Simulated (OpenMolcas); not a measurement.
# Mn²⁺ among point charges: CASSCF and CASPT2 levels and susceptibility

Aim: the splitting of the states of Mn²⁺ in the field of 6 point charges, its lowest levels with spin-orbit coupling and its magnetic susceptibility.

The numbers are computed with OpenMolcas 26.06 (state-averaged CASSCF and CASPT2, spin-orbit coupling by RASSI with atomic mean-field integrals), except any that are marked as measured or tabulated.

## Step 1: What is computed

| Property | Result |
| --- | --- |
| Species | Mn²⁺ (manganese, Z = 25, 23 electrons) |
| Basis | ANO-RCC-VTZP [6s5p3d2f1g], 59 functions |
| Scalar Hamiltonian | DKH2, point nucleus |
| Inactive shells | 1s 2s 2p 3s 3p |
| Active space | 5 electrons in 5 orbitals (3d) |
| Some configurations of this space | 3d5 |
| Orbitals | optimised for each spin and parity, averaged over all roots |

Outer shells as boxes (Hund's rule):

3d5
```
3d [↑ ][↑ ][↑ ][↑ ][↑ ]
```

The ion sits among 6 point charges of -1 e arranged as an octahedron (Oh), 2.22 Å from the ion.

Each step is its own input file, run in one work folder so that later steps find the files of earlier ones. Labels, J, g values, rates, χT and fits are worked out afterwards by a script from the matrices that RASSI stores. The input lists half of the charges; inversion (Group=XYZ) makes the rest.

## Step 2: GATEWAY and SEWARD: basis and integrals

a.inp

```
&GATEWAY
Coord
1

Mn 0.0 0.0 0.0
Basis=ANO-RCC-VTZP
Group=XYZ
NoMove
AngMom=0.0 0.0 0.0
AMFI
XField
3 Angstrom 0
2.220000 0.000000 0.000000 -1.000000
0.000000 2.220000 0.000000 -1.000000
0.000000 0.000000 2.220000 -1.000000
&SEWARD
```

What it wrote:

```text
Basis set label: MN.ANO-RCC...6S5P3D2F1G.

      Electronic valence basis set:
      ------------------
      Associated Effective Charge  25.000000 au
      Associated Actual Charge     25.000000 au
      Nuclear Model: Point charge

      Shell  nPrim  nBasis  Cartesian Spherical Contaminant
         s      21       6        X
         p      15       5        X
         d      10       3                 X
         f       6       2                 X
         g       4       1                 X
                  Relativistic Douglas-Kroll-Hess integrals:
                    - DKH order of Hamiltonian: 2
                    - DKH order of Properties : 0
                  Atomic mean-field integrals
```

## Step 3: Reference wave functions, sextets of even parity, 1 root

a.inp

```
&RASSCF
FileOrb=start.orb
Symmetry=1
Spin=6
nActEl=5 0 0
Inactive=3 6
Ras2=5 0
CIRoot=1 1 1
SDav=1
CIMx=300
Iter=120 100
PrWF=0.3
OrbListing=Nothing
MaxOrb=0
>>> COPY $Project.JobIph JOB001
```

start.orb holds the contracted functions of the basis, ordered by shell, or the orbitals of the step before.

What it wrote, shortened:

```text
[...]
      Number of active orbitals                  5
[...]
      Spin quantum number                      2.5
[...]
      Active orbitals                            5   0
[...]
      Number of CSFs                             1
      Number of root(s) required                 1
[...]
      Convergence after  8 iterations
[...]
      Natural orbitals and occupation numbers for root  1
      sym 1:   1.000000   1.000000   1.000000   1.000000   1.000000
::    RASSCF root number  1 Total energy:  -1159.46911369
```

## Step 4: CASSCF: quartets of even parity, 24 roots

a.inp

```
&RASSCF
FileOrb=start.orb
Symmetry=1
Spin=4
nActEl=5 0 0
Inactive=3 6
Ras2=5 0
CIRoot=24 24 1
SDav=24
CIMx=300
Iter=120 100
PrWF=0.3
OrbListing=Nothing
MaxOrb=0
>>> COPY $Project.JobIph JOB002
```

What it wrote, shortened:

```text
[...]
      Number of active orbitals                  5
[...]
      Spin quantum number                      1.5
[...]
      Active orbitals                            5   0
[...]
      Number of CSFs                            24
      Number of root(s) required                24
[...]
      Convergence after  7 iterations
[...]
      Natural orbitals and occupation numbers for root  1
      sym 1:   1.026083   1.011921   0.964547   1.491860   0.505589
      Natural orbitals and occupation numbers for root  2
      sym 1:   1.432156   0.905671   0.561002   1.090542   1.010630
      Natural orbitals and occupation numbers for root  3
      sym 1:   1.073943   1.446851   0.546803   1.012078   0.920324
::    RASSCF root number  1 Total energy:  -1159.32463373
::    RASSCF root number  2 Total energy:  -1159.32463373
::    RASSCF root number  3 Total energy:  -1159.32463373
[...]
::    RASSCF root number 21 Total energy:  -1159.22263168
::    RASSCF root number 22 Total energy:  -1159.22263168
::    RASSCF root number 23 Total energy:  -1159.22263168
::    RASSCF root number 24 Total energy:  -1159.22152552
```

## Step 5: Reference wave functions, doublets of even parity, 75 roots

a.inp

```
&RASSCF
FileOrb=start.orb
Symmetry=1
Spin=2
nActEl=5 0 0
Inactive=3 6
Ras2=5 0
CIRoot=75 75 1
SDav=75
CIMx=300
Iter=120 100
PrWF=0.3
OrbListing=Nothing
MaxOrb=0
>>> COPY $Project.JobIph JOB003
```

What it wrote, shortened:

```text
[...]
      Number of active orbitals                  5
[...]
      Spin quantum number                      0.5
[...]
      Active orbitals                            5   0
[...]
      Number of CSFs                            75
      Number of root(s) required                75
[...]
      Convergence after  7 iterations
[...]
      Natural orbitals and occupation numbers for root  1
      sym 1:   1.057900   1.289467   0.651159   1.292438   0.709035
      Natural orbitals and occupation numbers for root  2
      sym 1:   1.297183   0.653625   0.699522   1.043230   1.306440
      Natural orbitals and occupation numbers for root  3
      sym 1:   1.296693   0.700423   0.653348   1.305089   1.044447
::    RASSCF root number  1 Total energy:  -1159.26299274
::    RASSCF root number  2 Total energy:  -1159.26299274
::    RASSCF root number  3 Total energy:  -1159.26299274
[...]
::    RASSCF root number 27 Total energy:  -1159.21453866
::    RASSCF root number 28 Total energy:  -1159.21453866
::    RASSCF root number 29 Total energy:  -1159.21351173
::    RASSCF root number 30 Total energy:  -1159.21351173
```

## Step 6: State interaction with spin-orbit coupling

a.inp

```
&RASSI
NrOfJobIphs=3 1 24 75
1
1 2 3 4 5 6 7 8 9 10 11 12 13 14 15 16 17 18 19 20 21 22 23 24
1 2 3 4 5 6 7 8 9 10 11 12 13 14 15 16 17 18 19 20 21 22 23 24 25 26 27
28 29 30 31 32 33 34 35 36 37 38 39 40 41 42 43 44 45 46 47 48 49 50 51
52 53 54 55 56 57 58 59 60 61 62 63 64 65 66 67 68 69 70 71 72 73 74 75
IphNames
JOB001
JOB002
JOB003
EJob
SpinOrbit
DIPRint=1.0
SOCoupling=1000.0
Subsets=2
Property=9
'ANGMOM' 1 'ANGMOM' 2 'ANGMOM' 3 'MLTPL  1' 1 'MLTPL  1' 2 'MLTPL  1' 3
'AMFI' 1 'AMFI' 2 'AMFI' 3
SOProperty=3
'ANGMOM' 1 'ANGMOM' 2 'ANGMOM' 3
```

What it wrote, shortened:

```text
SPIN-FREE ENERGIES:
  (Shifted by EMIN (a.u.) =      -1159.4691136882)
 SF State       Relative EMIN(au)   Rel lowest level(eV)    D:o, cm**(-1)      L_eff
     1             0.0000000000        0.0000000000              0.0000         0.0
     2             0.1444799584        3.9314999517          31709.6856         3.8
     3             0.1444799584        3.9314999517          31709.6856         3.8
     4             0.1444799584        3.9314999517          31709.6856         3.8
     5             0.1458336222        3.9683350215          32006.7805         4.0
     6             0.1458336222        3.9683350215          32006.7805         4.0
     7             0.1458336222        3.9683350215          32006.7805         4.0
     8             0.1465201886        3.9870174446          32157.4644         4.0
     9             0.1465201886        3.9870174446          32157.4644         4.0
    10             0.1469367186        3.9983518048          32248.8822         4.0
[...]
Eigenvalues of complex Hamiltonian:
   -----------------------------------
  (Shifted by EMIN (a.u.) =      -1159.4691136882)
 SO State       Relative EMIN(au)   Rel lowest level(eV)    D:o, cm**(-1)     J-value
     1            -0.0000651950        0.0000000000              0.0000         2.0
     2            -0.0000651950        0.0000000000              0.0000         2.0
     3            -0.0000651948        0.0000000051              0.0000         1.6
     4            -0.0000651948        0.0000000051              0.0000         2.4
     5            -0.0000651948        0.0000000051              0.0000         2.2
     6            -0.0000651948        0.0000000051              0.0000         1.6
     7             0.1443311168        3.9292238114          31691.3273         3.5
     8             0.1443311168        3.9292238114          31691.3273         3.5
     9             0.1443603838        3.9300202091          31697.7507         3.6
    10             0.1443603838        3.9300202091          31697.7507         3.4
    11             0.1443603838        3.9300202091          31697.7507         3.6
[...]
```

These steps took 31 s in all on 1 thread, shared host.

Spin-free states, with their symmetry labels:

```tsv
state	degeneracy	E (cm-1)	free-ion L (%)
6A1	1	0	S (100)
4T1	3	31710	G (92)
4T2	3	32007	G (100)
4E	2	32157	G (100)
4A1	1	32249	G (100)
4T1	3	37543	P (92)
4T2	3	39766	D (99)
4E	2	40087	D (100)
2T2	3	45238	I (94)
2A2	1	45346	I (96)
2T2	3	45498	I (98)
2T1	3	45524	I (97)
2E	2	45570	I (99)
2A1	1	45814	I (100)
2T2	3	50673	D (65)
2E	2	51549	D (94)
2T1	3	52766	F (96)
2A2	1	52962	F (96)
2T2	3	53564	F (61)
4T1	3	53568	F (100)
4T2	3	54097	F (99)
4A2	1	54339	F (100)
2T1	3	55873	H (94)
2E	2	56098	H (84)
```

With spin-orbit coupling:

| E (cm-1) | Degeneracy | Label | 2S+1 | g |
| --- | --- | --- | --- | --- |
| 0.0 | 6 |  | 6 |  |
| 31691 | 2 | Γ7 | 4 | 2.23 2.23 2.23 |
| 31698 | 4 | Γ8 | 4 |  |
| 31711 | 4 | Γ8 | 4 |  |
| 31731 | 2 | Γ6 | 4 | 2.91 2.91 2.91 |
| 31968 | 2 | Γ7 | 4 | 1.70 1.70 1.70 |
| 31995 | 4 | Γ8 | 4 |  |
| 32024 | 2 | Γ6 | 4 | 3.97 3.97 3.97 |
| 32026 | 4 | Γ8 | 4 |  |
| 32155 | 2 | Γ7 | 4 | 2.16 2.16 2.16 |
| 32157 | 4 | Γ8 | 4 |  |
| 32160 | 2 | Γ6 | 4 | 1.62 1.62 1.62 |
| 32248 | 4 | Γ8 | 4 |  |
| 37432 | 4 | Γ8 | 4 |  |
| 37445 | 2 | Γ7 | 4 | 2.62 2.62 2.62 |
| 37479 | 4 | Γ8 | 4 |  |
| 37531 | 2 | Γ6 | 4 | 2.67 2.67 2.67 |
| 39733 | 2 | Γ6 | 4 | 1.80 1.80 1.80 |
| 39786 | 4 | Γ8 | 4 |  |
| 39841 | 4 | Γ8 | 4 |  |
| 39844 | 2 | Γ7 | 4 | 4.31 4.31 4.31 |
| 40103 | 2 | Γ6 | 4 | 1.52 1.52 1.52 |
| 40138 | 4 | Γ8 | 4 |  |
| 40160 | 2 | Γ7 | 4 | 2.33 2.33 2.33 |

The table of states holds 24 of 43 computed; the rest, higher up, is left out. Principal g values are given for doublets only; a zero marks a field direction without first-order Zeeman splitting.

Powder χT (cm³ K/mol): 4.39 at 2 K, 4.39 at 5 K, 4.39 at 10 K, 4.39 at 20 K, 4.39 at 50 K, 4.39 at 100 K, 4.39 at 150 K, 4.39 at 200 K, 4.39 at 250 K, 4.39 at 300 K.

A ligand-field fit to the states below 45000 cm-1 gives 10Dq = 1685 cm-1, B = 1120 cm-1 and C = 4184 cm-1 (C/B = 3.74), with a deviation of 68 cm-1.

[end of part 1 of 2]
